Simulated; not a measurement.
# Al2O3: Mo on a Al site, part 3 of 4

What does Mo on a Al site do to the electrons of Al2O3 (Cmc2_1 host)? The defect is relaxed in a supercell and its densities are compared with the perfect crystal's.

DFT PBE, scalar-relativistic, plane waves, PAW. The steps go on from the part before.

### Step 4. The neutral defect

input.yaml reads:

```yaml
crystal:
  lattice:
    - [4.835558, 2.752169, 4.924533]
    - [4.835559, -2.752169, -4.924533]
    - [-4.835559, 8.256506, -4.924533]
  atoms:
    - { symbol: Mo, position: [1.0006890536, 0.3815113577, 0.6664634392], spin: 0.42 }
    - { symbol: Al, position: [0.4831170053, 0.3641023628, 0.1865884276] }
    - { symbol: Al, position: [0.235365695, 0.8720498454, 0.4354497311] }
    - { symbol: Al, position: [0.736294922, 0.8620857961, 0.9417620798] }
    - { symbol: Al, position: [0.3437107009, 0.7358459982, 0.6881508887] }
    - { symbol: Al, position: [0.8190790213, 0.6928703674, 0.1871865163] }
    - { symbol: Al, position: [0.5571733742, 0.1987079846, 0.4322670564] }
    - { symbol: Al, position: [0.0637784632, 0.2001521033, 0.9457242459] }
    - { symbol: Al, position: [0.0254867779, 0.6100042947, 0.9766250503] }
    - { symbol: Al, position: [0.5295434961, 0.6160821525, 0.4733729042] }
    - { symbol: Al, position: [0.2625696672, 0.1335861802, 0.7256970861] }
    - { symbol: Al, position: [0.771043166, 0.1123042053, 0.2260279505] }
    - { symbol: Al, position: [0.354483468, 0.9497011908, 0.9737567905] }
    - { symbol: Al, position: [0.85709121, 0.9390656891, 0.4706267001] }
    - { symbol: Al, position: [0.6084519986, 0.4504059811, 0.7242272789] }
    - { symbol: Al, position: [0.1074015451, 0.4484298424, 0.2326058407] }
    - { symbol: O, position: [0.482470795, 0.2512325949, 0.7356251052] }
    - { symbol: O, position: [0.9911859258, 0.2474135647, 0.2488793694] }
    - { symbol: O, position: [0.7496213238, 0.7336833045, 0.4853899427] }
    - { symbol: O, position: [0.2346950985, 0.7369657001, 0.974960343] }
    - { symbol: O, position: [0.863524515, 0.481636243, 0.8027831424], spin: 0.2 }
    - { symbol: O, position: [0.3687875876, 0.4879769783, 0.2960797032] }
    - { symbol: O, position: [0.1175330831, 0.9850879715, 0.5453056638] }
    - { symbol: O, position: [0.6159410957, 0.984458737, 0.0463424907] }
    - { symbol: O, position: [0.3128935042, 0.9425871677, 0.7980721059] }
    - { symbol: O, position: [0.8019726258, 0.9172693281, 0.2916951511] }
    - { symbol: O, position: [0.5492405305, 0.4244797163, 0.5432870916] }
    - { symbol: O, position: [0.0551688556, 0.4261745002, 0.054226709] }
    - { symbol: O, position: [0.8706530777, 0.7380280434, 0.0449616469] }
    - { symbol: O, position: [0.3908426482, 0.7634868104, 0.5420793542] }
    - { symbol: O, position: [0.1153574116, 0.24620663, 0.8068504621], spin: 0.2 }
    - { symbol: O, position: [0.6161837899, 0.2404012166, 0.2916102331] }
    - { symbol: O, position: [0.2946362267, 0.168069939, 0.0473410711] }
    - { symbol: O, position: [0.7824107565, 0.1539653896, 0.5282207327], spin: 0.2 }
    - { symbol: O, position: [0.5490310503, 0.6758712821, 0.7909774842] }
    - { symbol: O, position: [0.0490557229, 0.6711203933, 0.2974842424] }
    - { symbol: O, position: [0.8797488702, -0.0015817008, 0.8895179999] }
    - { symbol: O, position: [0.3629821886, 0.0050335358, 0.3714493207] }
    - { symbol: O, position: [0.1299823098, 0.548093842, 0.6096548598], spin: 0.2 }
    - { symbol: O, position: [0.6308644033, 0.4944193312, 0.1326994978] }
magnetization:
  spin_polarized: true
basis:
  ecutwfc: 420
  fft_grid_basis: typed
kpoints:
  mp_grid: { grid: [2, 2, 2] }
hamiltonian:
  xc: pbe
  pseudopotentials: { kind: paw }
scf:
  occupations: { method: gaussian, width: 0.05 }
output:
  forces: true
  stress: false
  eigenvalues: true
  bader: true
  write_density: true
  volumetric_format: npy
  populations: true
```

Launch:

```console
$ dft run input.yaml --threads 4 --pin off --max-ram 10240MiB --backend cpu --events-out ev --progress --plain --runs-dir out
```

Log:

```text
Warning: RAYON_NUM_THREADS=4 ignored (pool sized by the plan → 4); use --threads N
Engine: dft, x86_64-unknown-linux-gnu
Pseudopotentials: kind: paw
Pseudopotential: Mo, paw, valence charge 14, recommended cutoff 420 eV (normal), Mo.paw
Pseudopotential: Al, paw, valence charge 3, recommended cutoff 420 eV (normal), Al.paw
Pseudopotential: O, paw, valence charge 6, recommended cutoff 420 eV (normal), O.paw
Functional definition: PBE
  parameter kappa = 0.804
  parameter beta = 0.06672455060314922
  exchange = pbe_x(kappa = kappa, mu = beta*pi^2/3)
  correlation = pbe_c(beta = beta)
Crystal: 40 atoms, lattice volume = 524.296 Å³
Basis set: ecut = 420 eV, 10237 PW (Γ), exchange–correlation on 100×100×144 points (8 copies of the dense FFT grid, shifted against one another)
Bands: 143, of which v1, the nominal top of the filled ones, is band 102 counted from 1 (101 counted from 0)
Symmetry: 1 space group operations
Space group: P1 (ITA 1), of the structure as read, at distance tolerance 8.1e-5 Å
Magnetic group: BNS 1.1 (UNI 1), of the structure as read, at distance tolerance 8.1e-5 Å
k-points: 8
Non-local potential: Mo, projectors of the file, l = 0: 3, l = 1: 2, l = 2: 2, l = 3: 1
Non-local potential: Al, projectors of the file, l = 0: 2, l = 1: 2, l = 2: 1
Non-local potential: O, projectors of the file, l = 0: 2, l = 1: 2, l = 2: 1
PAW form: soft (Blöchl's): semilocal exchange-correlation on the pseudo side does not see the compensation charge
PAW one-centre angular grid: Mo, 590 points (default); XC on 64 Gauss nodes
PAW one-centre angular grid: Al, 110 points (default); XC on 64 Gauss nodes
PAW one-centre angular grid: O, 110 points (default); XC on 64 Gauss nodes
Initial density: superposition of atomic densities (chi_scale 0.1, normalization cell, long waves kept (reshape's long-wave potential 0.28 eV rms))
Starting moments: Σ|m| = 1.22 μB on 5 of 40 sites
Initial wavefunctions: pseudopotential atomic-orbital guess
Functional: x = pbe(κ = 0.804, μ = 0.2195149727645171), c = pbe(β = 0.06672455060314922)
SCF iter   1: F=—  HF=-26694.578281 eV  |F-HF|=—  |Δ(HF+E_count)|=         —  Δρ=5.81e-2 (↑5.81e-2 ↓5.75e-2)  dr2=7.29e1  dr2_m=3.34e-1  M=1.000 μB ∫|m|=1.067 μB  β_m=0.30  ethr=3.10e-3  ⟨swp⟩=6.0  Hψ=9368  notcnv=0  defer=202
Mixer restart at iter 1: flushing history
preconditioner: auto → Resta (q_TF=auto, 2.329 Å⁻¹)  ε∞=3.6  [insulator: Δε(μ)=0.454 eV  Ē_g=12.234 eV  σ=0.050 eV  W_gap=1.00  n_scr=110 (ndim 8)  ℏωp=19.7 eV  f_vac=0.026  D(μ)=0.00/eV (n_scr^D=0)  ε∞_Penn≈3.6]
spin=Collinear: Resta preconditioning applied to the charge; magnetization (m = ρ↑ − ρ↓) channel mixes plain (no charge-response kernel on spin).
SCF iter   2: F=—  HF=-26684.103501 eV  |F-HF|=—  |Δ(HF+E_count)|=    1.05e1  Δρ=2.75e-2 (↑2.71e-2 ↓2.75e-2)  dr2=1.71e1  dr2_m=1.77e-1  M=1.000 μB ∫|m|=1.071 μB  β_m=0.42  ethr=3.10e-3  ⟨swp⟩=2.2  Hψ=4258  notcnv=0  defer=556
SCF iter   3: F=—  HF=-26686.851473 eV  |F-HF|=—  |Δ(HF+E_count)|=    2.75e0  Δρ=1.38e-2 (↑1.32e-2 ↓1.38e-2)  dr2=2.50e0  dr2_m=3.91e-2  M=1.000 μB ∫|m|=1.082 μB  β_m=0.68  ethr=3.10e-3  ⟨swp⟩=2.0  Hψ=3774  notcnv=0  defer=556
SCF iter   4: F=—  HF=-26688.534737 eV  |F-HF|=—  |Δ(HF+E_count)|=    1.68e0  Δρ=2.21e-3 (↑2.21e-3 ↓2.15e-3)  dr2=1.01e-1  dr2_m=4.75e-4  M=1.000 μB ∫|m|=1.095 μB  β_m=0.83  ethr=1.23e-3  ⟨swp⟩=2.2  Hψ=4082  notcnv=0  defer=562
SCF iter   5: F=—  HF=-26688.584639 eV  |F-HF|=—  |Δ(HF+E_count)|=   4.99e-2  Δρ=9.86e-4 (↑9.70e-4 ↓9.86e-4)  dr2=1.56e-2  dr2_m=6.60e-5  M=1.000 μB ∫|m|=1.096 μB  β_m=0.83  ethr=4.98e-5  ⟨swp⟩=2.0  Hψ=3830  notcnv=0  defer=562
SCF iter   6: F=—  HF=-26688.596353 eV  |F-HF|=—  |Δ(HF+E_count)|=   1.17e-2  Δρ=6.03e-4 (↑6.03e-4 ↓5.98e-4)  dr2=5.83e-3  dr2_m=2.13e-5  M=1.000 μB ∫|m|=1.095 μB  β_m=0.74  ethr=7.68e-6  ⟨swp⟩=2.0  Hψ=3752  notcnv=0  defer=562
SCF iter   7: F=—  HF=-26688.596830 eV  |F-HF|=—  |Δ(HF+E_count)|=   4.78e-4  Δρ=1.87e-4 (↑1.86e-4 ↓1.87e-4)  dr2=7.19e-4  dr2_m=1.00e-5  M=1.000 μB ∫|m|=1.094 μB  β_m=0.86  ethr=2.87e-6  ⟨swp⟩=2.0  Hψ=3471  notcnv=0  defer=562
SCF iter   8: F=—  HF=-26688.597311 eV  |F-HF|=—  |Δ(HF+E_count)|=   4.81e-4  Δρ=1.11e-4 (↑1.11e-4 ↓1.11e-4)  dr2=2.23e-4  dr2_m=5.08e-6  M=1.000 μB ∫|m|=1.094 μB  β_m=0.77  ethr=3.54e-7  ⟨swp⟩=2.0  Hψ=3624  notcnv=0  defer=562
SCF iter   9: F=—  HF=-26688.597385 eV  |F-HF|=—  |Δ(HF+E_count)|=   7.31e-5  Δρ=3.56e-5 (↑3.56e-5 ↓3.42e-5)  dr2=1.39e-5  dr2_m=3.62e-6  M=1.000 μB ∫|m|=1.093 μB  β_m=0.88  ethr=1.10e-7  ⟨swp⟩=2.0  Hψ=3703  notcnv=0  defer=562
SCF iter  10: F=—  HF=-26688.597432 eV  |F-HF|=—  |Δ(HF+E_count)|=   4.74e-5  Δρ=3.14e-5 (↑2.98e-5 ↓3.14e-5)  dr2=6.89e-6  dr2_m=2.41e-6  M=1.000 μB ∫|m|=1.092 μB  β_m=0.86  ethr=6.83e-9  ⟨swp⟩=2.0  Hψ=3912  notcnv=0  defer=562
SCF iter  11: F=—  HF=-26688.597436 eV  |F-HF|=—  |Δ(HF+E_count)|=   4.01e-6  Δρ=2.24e-5 (↑2.08e-5 ↓2.24e-5)  dr2=1.94e-6  dr2_m=1.63e-6  M=1.000 μB ∫|m|=1.092 μB  β_m=0.93  ethr=3.39e-9  ⟨swp⟩=2.0  Hψ=3912  notcnv=0  defer=562
SCF iter  12: F=—  HF=-26688.597439 eV  |F-HF|=—  |Δ(HF+E_count)|=   3.40e-6  Δρ=1.60e-5 (↑1.60e-5 ↓1.53e-5)  dr2=7.83e-7  dr2_m=9.45e-7  M=1.000 μB ∫|m|=1.091 μB  β_m=0.96  ethr=9.54e-10  ⟨swp⟩=3.0  Hψ=3930  notcnv=0  defer=562
SCF iter  13: F=—  HF=-26688.597442 eV  |F-HF|=—  |Δ(HF+E_count)|=   2.96e-6  Δρ=1.18e-5 (↑1.18e-5 ↓1.05e-5)  dr2=8.01e-7  dr2_m=3.64e-7  M=1.000 μB ∫|m|=1.091 μB  β_m=0.98  ethr=3.86e-10  ⟨swp⟩=3.0  Hψ=5504  notcnv=0  defer=562
SCF iter  14: F=—  HF=-26688.597444 eV  |F-HF|=—  |Δ(HF+E_count)|=   1.42e-6  Δρ=6.42e-6 (↑5.84e-6 ↓6.42e-6)  dr2=3.76e-7  dr2_m=6.77e-8  M=1.000 μB ∫|m|=1.090 μB  β_m=0.91  ethr=3.86e-10  ⟨swp⟩=3.0  Hψ=5504  notcnv=0  defer=562
SCF iter  15: F=—  HF=-26688.597444 eV  |F-HF|=—  |Δ(HF+E_count)|=   3.12e-7  Δρ=2.44e-6 (↑2.31e-6 ↓2.44e-6)  dr2=7.17e-8  dr2_m=5.68e-9  M=1.000 μB ∫|m|=1.090 μB  β_m=0.83  ethr=1.85e-10  ⟨swp⟩=3.0  Hψ=5504  notcnv=0  defer=562
SCF iter  16: F=-26688.597444 eV  HF=-26688.597444 eV  |F-HF|=1.42e-9  |Δ(HF+E_count)|=   3.00e-8  Δρ=7.15e-7 (↑6.76e-7 ↓7.15e-7)  dr2=8.44e-9  dr2_m=3.75e-10  M=1.000 μB ∫|m|=1.090 μB  ethr=3.53e-11  ⟨swp⟩=15.6  Hψ=13987  notcnv=0
SCF 1 converged in 16 iterations: F = -26688.597444 eV  dr2 = 8.44e-9
SCF converged after 16 iterations
Magnetization: 1.0000 μB (102.0000 up, 101.0000 down)
Absolute magnetization: 1.0970 μB (∫|ρ↑−ρ↓|, with the PAW one-centre terms)
Spin contamination: 0.0088 ħ² per cell (⟨S²⟩ above its minimum at these occupations)
Per-site moments (μB) at R_I (Å): [(0.4157691981544582, 0.7430176617128578), (-2.2960689800586533e-6, 0.6972998215424104), (0.00010356421833818393, 0.6954206126460057), (5.586843058155654e-6, 0.6942767411028417), (0.00029327543361323274, 0.7173183681799419), (-2.955324759847752e-7, 0.6975425267007586), (0.0012960094826984586, 0.6954965217247991), (-6.924457440788102e-5, 0.6957109127912714), (4.194201500206553e-5, 0.7006027698994087), (-4.681728104282346e-6, 0.693154475472088), (-0.00017129813877068379, 0.696201635918338), (-4.8776791433293935e-6, 0.6971121878293117), (-5.440332505337363e-6, 0.6999085718385651), (0.0010809086457455827, 0.6939980401581263), (0.00020592476991439755, 0.6937413568788768), (2.691335302749733e-6, 0.6963647369067089), (-0.00015614151488366882, 0.6937413568788768), (0.00014703217523253363, 0.6963647369067089), (0.00041369743360758336, 0.693154475472088), (-0.0009296683011308768, 0.6999085718385651), (0.00808513797186209, 0.7286664522745425), (8.838338235857136e-6, 0.7393248713864281), (0.004986777716043017, 0.7362769294554727), (-6.110666393142324e-6, 0.7389819388252115), (0.00019272102817880483, 0.7256223722071269), (0.00017446949228481224, 0.7367237816791834), (0.0013750939631229993, 0.7373119637811275), (0.0001567724278473872, 0.7373546405399198), (-0.00028370439643377835, 0.7389088665657205), (-0.0001608768550913947, 0.7301584803753508), (0.014199682978094874, 0.7255383536295239), (0.00013828644115384398, 0.7380967018204281), (-0.00028702241825998145, 0.7373362321955844), (0.017928936977027837, 0.7362789253201928), (1.792180896073851e-5, 0.7351346472057112), (7.500389450380943e-5, 0.7367124573181407), (0.0002185200959010612, 0.6942767411028417), (0.00011311275682421721, 0.6954206126460057), (0.009453968609742586, 0.7173183681799419), (2.1582706149346216e-5, 0.6972998215424104)]
Free energy (F): -26688.597444 eV
Harris-Foulkes:  -26688.597444 eV  (|F-HF|=1.42e-9)
Internal energy: -26688.597444 eV  (E = F + TS)
E sigma→0 (E₀):  -26688.597444 eV
Fermi energy:    6.844019 eV
--- Per-component energies (eV) ---
  E_band       = -884.568276
  E_kinetic    = 5095.669109
  E_local      = -13448.615375  (includes V_loc(G=0)·N_el)
  E_nonlocal   = 1449.476353
  E_hartree    = 5024.130364
  E_xc         = -2571.803219
  E_vxc        = -2949.434300  (∫ρ·V_xc dr)
  E_paw        = -14027.808828  (= ΣΔE_a)
  E_vpaw       = -1079.983624  (= ΣTr[D̂ρ^β])
  E_aug_tail   = 0.060686  (compensation charges beyond the density's cutoff)
  E_ewald      = -8209.706535
  E_smearing   = -0.000000  (= −TS)
  E_closure    = 0.000000  (closes the sum)
  Σ components = -26688.597444   (vs F -26688.597444, Δ=0.00e0)
--- Forces (eV/Å), atoms counted from 1 ---
  atom   1  Mo     0.00190384     0.01816815    -0.01262896
  atom   2  Al     0.00266007    -0.00342196     0.00009222
  atom   3  Al    -0.00003388    -0.00498157     0.01015931
  atom   4  Al     0.00011359    -0.00280432     0.00229940
  atom   5  Al    -0.00720784     0.00396435     0.00990628
  atom   6  Al    -0.00189286    -0.00200836     0.00317331
  atom   7  Al     0.00217477     0.00223115     0.00121444
  atom   8  Al    -0.00829367     0.00129580     0.00717694
  atom   9  Al     0.00809922     0.00166260    -0.00754702
  atom  10  Al     0.00611162     0.00012033     0.00153807
  atom  11  Al    -0.00759873    -0.00037280    -0.00411905
  atom  12  Al    -0.00223205    -0.00568019     0.00150929
  atom  13  Al    -0.00636695     0.00195259     0.00277867
  atom  14  Al    -0.00653317     0.00263225    -0.00897434
  atom  15  Al     0.00698354     0.00139348     0.00229511
  atom  16  Al     0.00171136    -0.00057171    -0.00041121
  atom  17  O      0.00419917     0.00354917     0.00795805
  atom  18  O     -0.00047587     0.00200072    -0.00161420
  atom  19  O     -0.00351011     0.00384643     0.00625427
  atom  20  O     -0.00041394     0.00606187    -0.00516437
  atom  21  O      0.00994523    -0.00004188     0.01482792
  atom  22  O     -0.00180344    -0.00107319     0.00153754
  atom  23  O      0.00704994    -0.00200545    -0.01230074
  atom  24  O     -0.00079326     0.00521391    -0.00220603
  atom  25  O      0.00695325    -0.00435846    -0.01102448
  atom  26  O      0.00296608     0.00131690     0.00230080
  atom  27  O     -0.00029132    -0.00108742    -0.00448438
  atom  28  O      0.00233689    -0.00356680     0.00089615
  atom  29  O     -0.00155922     0.00065705    -0.00411559
  atom  30  O      0.00273011     0.00247572    -0.00329475
  atom  31  O      0.01074212    -0.03144404    -0.00474700
  atom  32  O      0.00084732     0.00371555    -0.00382093
  atom  33  O     -0.00138295     0.00110101     0.00094946
  atom  34  O      0.00858647     0.00159998     0.00187323
  atom  35  O     -0.00519873     0.00024436     0.00488124
  atom  36  O      0.00083895    -0.00014402    -0.00309533
  atom  37  O      0.00035684    -0.00169034     0.00214454
  atom  38  O     -0.00688371    -0.00087649    -0.00135883
  atom  39  O     -0.02777665    -0.00078149     0.00283456
  atom  40  O      0.00300859     0.00175934     0.00235159
  max |Σ_I F_I| component: 7.06e-5 eV/Å
--- Band table (eV; the first three rows and the last of 16) ---
  k-point 0 ↑: bands = ["-55.7197", "-30.6697", "-29.8326", "-29.4171", "-15.3806", "-14.9217", "-14.8748", "-14.8230", "-14.8104", "-14.7106", "-14.5590", "-14.3446", "-14.2980", "-14.2493", "-14.2369", "-14.1950", "-14.1908", "-14.1187", "-13.9021", "-13.7532", "-13.4855", "-12.7595", "-12.7105", "-12.6814", "-12.6693", "-12.6452", "-12.5948", "-12.4849", "-2.8909", "-2.7957", "-2.7413", "-2.5941", "-2.5754", "-2.4885", "-2.3517", "-2.3200", "-2.0076", "-1.7717", "-1.7316", "-1.6050", "-1.5281", "-1.3536", "-1.3019", "-1.2534", "-1.2114", "-1.1409", "-1.0273", "-0.9816", "-0.8451", "-0.7784", "-0.5248", "-0.3317", "-0.2899", "-0.1821", "-0.1147", "-0.0964", "-0.0574", "-0.0032", "0.0698", "0.2181", "0.2508", "0.2626", "0.3273", "0.3628", "0.4314", "0.4879", "0.5229", "0.6273", "0.6710", "0.7549", "0.8338", "0.9152", "1.1083", "1.1615", "1.2112", "1.3457", "1.4410", "1.4904", "1.5222", "1.6026", "1.6211", "1.6657", "1.7480", "1.8775", "1.9324", "1.9460", "2.3641", "2.4211", "2.4745", "2.5336", "2.5440", "2.6286", "2.7388", "2.7682", "2.8238", "2.8708", "2.9526", "2.9787", "3.0323", "3.1511", "5.9918", "6.2572", "7.0846", "7.9158", "7.9584", "8.0911", "9.8305", "9.9412", "10.7495", "10.8386", "10.9780", "11.0816", "11.1462", "11.2390", "11.2913", "11.3771", "11.6852", "11.7889", "11.9163", "11.9696", "12.1009", "12.1335", "12.2045", "12.3335", "12.4137", "12.4957", "12.5974", "12.6293", "12.8463", "12.9408", "13.1738", "13.3181", "13.3842", "13.5041", "13.5937", "13.6964", "13.8639", "14.0158", "14.1455", "14.1691", "14.2308", "14.3009", "14.3532"]
[... 3 lines left out ...]
--- Löwdin populations: 40 sites ---
  site symbol       q [e]    m [muB]
     0     Mo     12.8608     0.9027
     1     Al      1.6072    -0.0000
     2     Al      1.6060     0.0003
     3     Al      1.6117    -0.0001
     4     Al      1.6157     0.0029
     5     Al      1.6078    -0.0001
     6     Al      1.6272     0.0040
     7     Al      1.6202     0.0017
     8     Al      1.6251     0.0011
     9     Al      1.6113     0.0000
    10     Al      1.6736     0.0011
    11     Al      1.6119    -0.0001
    12     Al      1.6065    -0.0001
    13     Al      1.6304     0.0033
    14     Al      1.6281     0.0019
    15     Al      1.6101     0.0000
    16      O      6.8821    -0.0002
    17      O      6.8774     0.0001
    18      O      6.8796     0.0005
    19      O      6.8775    -0.0012
    20      O      6.7886     0.0116
    21      O      6.8578     0.0000
    22      O      6.8557     0.0051
    23      O      6.8557    -0.0000
    24      O      6.8569     0.0004
    25      O      6.8603     0.0002
    26      O      6.8559     0.0014
    27      O      6.8622     0.0003
    28      O      6.8553    -0.0003
    29      O      6.8557    -0.0002
    30      O      6.7828     0.0178
    31      O      6.8580     0.0001
    32      O      6.8556    -0.0003
    33      O      6.7562     0.0168
    34      O      6.8525     0.0000
    35      O      6.8547     0.0001
    36      O      6.8798     0.0003
    37      O      6.8787     0.0002
    38      O      6.6228     0.0162
    39      O      6.8756     0.0000
  spilling = 0.007926 (of n_electrons = 203.000000)
--- Bader charges: 40 sites ---
  site symbol  charge [e]  shift [e]    m [muB]
     0     Mo      1.6820     0.0039     0.8524
     1     Al      2.5311     0.0023     0.0000
     2     Al      2.5311     0.0023     0.0002
     3     Al      2.5297     0.0023     0.0000
     4     Al      2.5309     0.0023     0.0007
     5     Al      2.5311     0.0023     0.0000
     6     Al      2.5295     0.0023     0.0023
     7     Al      2.5295     0.0024     0.0001
     8     Al      2.5327     0.0024     0.0001
     9     Al      2.5310     0.0024     0.0000
    10     Al      2.5187     0.0023    -0.0007
    11     Al      2.5320     0.0023     0.0000
    12     Al      2.5323     0.0022     0.0000
    13     Al      2.5299     0.0024     0.0018
    14     Al      2.5320     0.0024     0.0005
    15     Al      2.5317     0.0024     0.0000
    16      O     -1.6602     0.0021    -0.0009
    17      O     -1.6571     0.0021     0.0004
    18      O     -1.6549     0.0022     0.0007
    19      O     -1.6529     0.0020    -0.0009
    20      O     -1.5386     0.0009     0.0198
    21      O     -1.7052     0.0013     0.0000
    22      O     -1.7128     0.0012     0.0108
    23      O     -1.7038     0.0012     0.0000
    24      O     -1.6987     0.0013     0.0007
    25      O     -1.7046     0.0013     0.0003
    26      O     -1.7099     0.0012     0.0030
    27      O     -1.7072     0.0013     0.0004
    28      O     -1.7026     0.0012    -0.0002
    29      O     -1.7023     0.0014     0.0003
    30      O     -1.5589     0.0010     0.0294
    31      O     -1.7039     0.0013     0.0004
    32      O     -1.7014     0.0012    -0.0002
    33      O     -1.5182     0.0003     0.0493
    34      O     -1.7045     0.0012     0.0004
    35      O     -1.7027     0.0012     0.0001
    36      O     -1.6574     0.0021     0.0005
    37      O     -1.6541     0.0022     0.0003
    38      O     -1.2664     0.0023     0.0280
    39      O     -1.6569     0.0021     0.0000
  estimated error of the sums over rays = 5.3e-4 e
```

Wall time 81 s (4 threads of AMD EPYC 9R45 (Zen 5), shared host); peak memory 2.3 GiB.

Spin density, up less down.

Spin density, up less down in a lattice plane of the grid's cell (edges 7.43 and 10.76 Å, at 0.364 of the third edge), which holds Mo and Al.

Values in 10⁻³ e/Å³, 12 rows by 8 columns:
```
  0.10   1.60   1.20   0.07   0.02   0   0.17   0.14
 -0.13   0.71  -0.06  -0.05  -0.03   0.14   1.56   1.00
 35.32  68.49   3.52  -0.10  -0.07   0.15   0.85   1.62
202.57  47.64  -1.31  -0.24   0.02  -0.05   4.26 126.74
 29.62   0.80   0.04   0.02   0.03  -0.13   9.44 144.28
  0.27   1.19   0.34   0.11   0.89   0.05   1.39   5.48
 -0.03   0.10   0.04   0.04   0.03  -0.03   0.14   0.11
 -0.01  -0.01   0   0  -0.02   0   0   0.00
  0.01   0   0   0   0   0.04   0  -0.01
  0.01  -0.01  -0.01  -0.01   0   0   0   0.00
 -0.02  -0.02   0   0   0   0   0   0.00
  0.12   0.05   0.26   0.05   0.01   0   0   0.02
```
Columns run along the first of these edges and rows up along the second, over one cell in 8 and 12 even steps from the bottom left corner. Atoms in the plane (fractional): Mo at (0.00, 0.67), Al at (0.48, 0.19).

*How large is the moment, and where does it sit?*

The supercell carries 1.0 μB.
The unpaired spin is localised: over 95 % lies on the atoms within 3.2 Å of the site, which are 20 % of all atoms; mostly on the Mo atom at the site (75 %), one O atom 2.0 Å from the site (under 10 %) and one O atom 2.1 Å from the site (under 10 %).

Density of the defect cell less that of the perfect one in a lattice plane of the grid's cell (edges 7.43 and 10.76 Å, at 0.364 of the third edge), which holds Mo and Al.

Ten even steps from '0' (-0.75 e/Å³) to '9' (6.46 e/Å³):
```
0001111111111110
1111111111111111
1111111111111111
1111111100111111
2211111000111101
8621111111110014
9611111111111128
5100111111111114
1101111111001111
1111111110011111
1111111110111111
1111111111111111
1111111111111111
1111111111111111
0001100111111100
0011101111111100
1111111111111110
1111111111111111
1101111111111111
0000111111111111
```
Columns run along the first of these edges and rows up along the second, over one cell in 16 and 20 even steps from the bottom left corner. Atoms in the plane (fractional): Mo at (0.00, 0.67), Al at (0.48, 0.19).

(Continued in part 4 of 4.)
